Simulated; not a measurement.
## Molecular dynamics of KCrSnS$_{4}$

The input (input.yaml):

```yaml
crystal:
  lattice:
    - [-6.348489, -3.731975, 0.0]
    - [6.348489, -3.731975, 0.0]
    - [-2.18614, 0.0, 7.733137]
  atoms:
    - { symbol: K, position: [0.86413653, 0.55108752, 0.51350953] }
    - { symbol: Cr, position: [1.03640824, 0.50659328, 0.9498214], spin: 1.5 }
    - { symbol: Sn, position: [0.55424848, 0.51478676, -0.02054745] }
    - { symbol: S, position: [0.30968031, 0.67009317, 0.17489184] }
    - { symbol: S, position: [0.83222633, 0.67614265, 0.18547069] }
    - { symbol: S, position: [0.2909922, 0.83174996, 0.8717762] }
    - { symbol: S, position: [0.24237541, 0.35387822, 0.81483867] }
    - { symbol: K, position: [0.37038176, 0.05649103, 0.50168056] }
    - { symbol: Cr, position: [0.57622258, -0.00499683, 0.98100537], spin: 1.5 }
    - { symbol: Sn, position: [1.0126866, -0.01130588, 0.03251324] }
    - { symbol: S, position: [0.86672258, 0.24292742, 0.1539036] }
    - { symbol: S, position: [0.41342714, 0.18976387, 0.10509165] }
    - { symbol: S, position: [0.7342118, 0.27192441, 0.76136413] }
    - { symbol: S, position: [0.73992452, 0.78609958, 0.77977607] }
magnetization:
  spin_polarized: true
basis:
  ecutwfc: 420.0
kpoints:
  mp_grid: { grid: [2, 2, 2] }
hamiltonian:
  xc: pbe
  dispersion: d3bj
scf:
  occupations: { method: fermi_dirac, width: 0.05 }
  lower_state_search: "off"
md:
  timestep: 3.0
  n_steps: 60
  ensemble: nvt_langevin
  temperature: 2400.0
  initial_velocities: maxwell_boltzmann
  seed: 547869
  friction: 0.01
```

Launched with:

```bash
$ dft run input.yaml --threads 2 --pin off --max-ram 5120MiB --backend cpu --events-out ev --progress --plain --runs-dir out
```

It goes on from the last frame of an earlier run, with new velocities.

Output, in part (warnings, step lines):

```
WARN: dispersion: an atom stands within reach of a switch of its C6 between two reference coordination numbers of its element: through that C6 alone, e_disp changes by 0.025 eV or more while the distances to its neighbours run over a stretch of 0.05 Å that contains this geometry (sites counted from …
md step     0: t =     0.00 fs  T =  2228.6 K  F+E_penalty+E_count = -29107.05193001 eV  E_kin = 4.032912 eV  (21 SCF iters)
[... lines left out ...]
```

The steps, from the saved trajectory:

```csv
time (fs),T (K),potential energy less start (eV)
0.0,2229,0.000
6.0,2638,-0.157
12.0,2633,-0.025
18.0,2298,0.292
24.0,2352,0.530
30.0,2629,0.313
36.0,2863,0.010
42.0,2258,0.246
48.0,2211,0.454
54.0,2428,0.284
60.0,2625,0.060
66.0,2293,0.073
72.0,2049,0.373
78.0,1894,0.489
84.0,2066,0.382
90.0,2515,0.553
96.0,2398,0.969
102.0,2220,1.579
108.0,1756,2.292
114.0,1210,2.865
120.0,1044,3.091
126.0,1497,3.030
132.0,1940,2.647
138.0,2011,2.222
144.0,2032,1.934
150.0,2040,1.764
156.0,2612,1.627
162.0,2546,1.822
168.0,2361,2.001
174.0,2288,1.991
180.0,2597,1.684
```

All steps were run. The mean temperature of the second half is 15 % below the set value. A run of 0.18 ps of so small a system gives no equilibrium averages. No Hubbard correction was used and the magnetic state wasn't searched. Limits of this set-up: coarse k mesh.

Mean squared displacements from the first frame to the last, about the centre of mass: K 0.83 Å², Cr 0.41 Å², Sn 0.10 Å², S 0.29 Å².

Last frame:

```xyz
14
Lattice="-6.3485 -3.7320 0.0000 6.3485 -3.7320 0.0000 -2.1861 0.0000 7.7331" Properties=species:S:1:pos:R:3
K -2.792 -5.792 4.109
Cr -5.677 -5.752 7.649
Sn -0.028 -4.117 -0.201
S 2.331 -4.404 1.629
S -0.910 -5.693 1.144
S 2.319 -4.130 6.316
S -0.720 -2.418 5.942
K -1.748 -0.972 3.653
Cr -5.095 -2.261 8.020
Sn -6.266 -3.956 -0.088
S -3.966 -4.363 1.579
S -0.733 -2.288 0.925
S -4.608 -3.966 6.040
S -0.587 -5.865 6.731
```

Time of the run: 18 min on 2 threads of Arm Neoverse V1, on a shared host, peak memory 0.97 GiB.
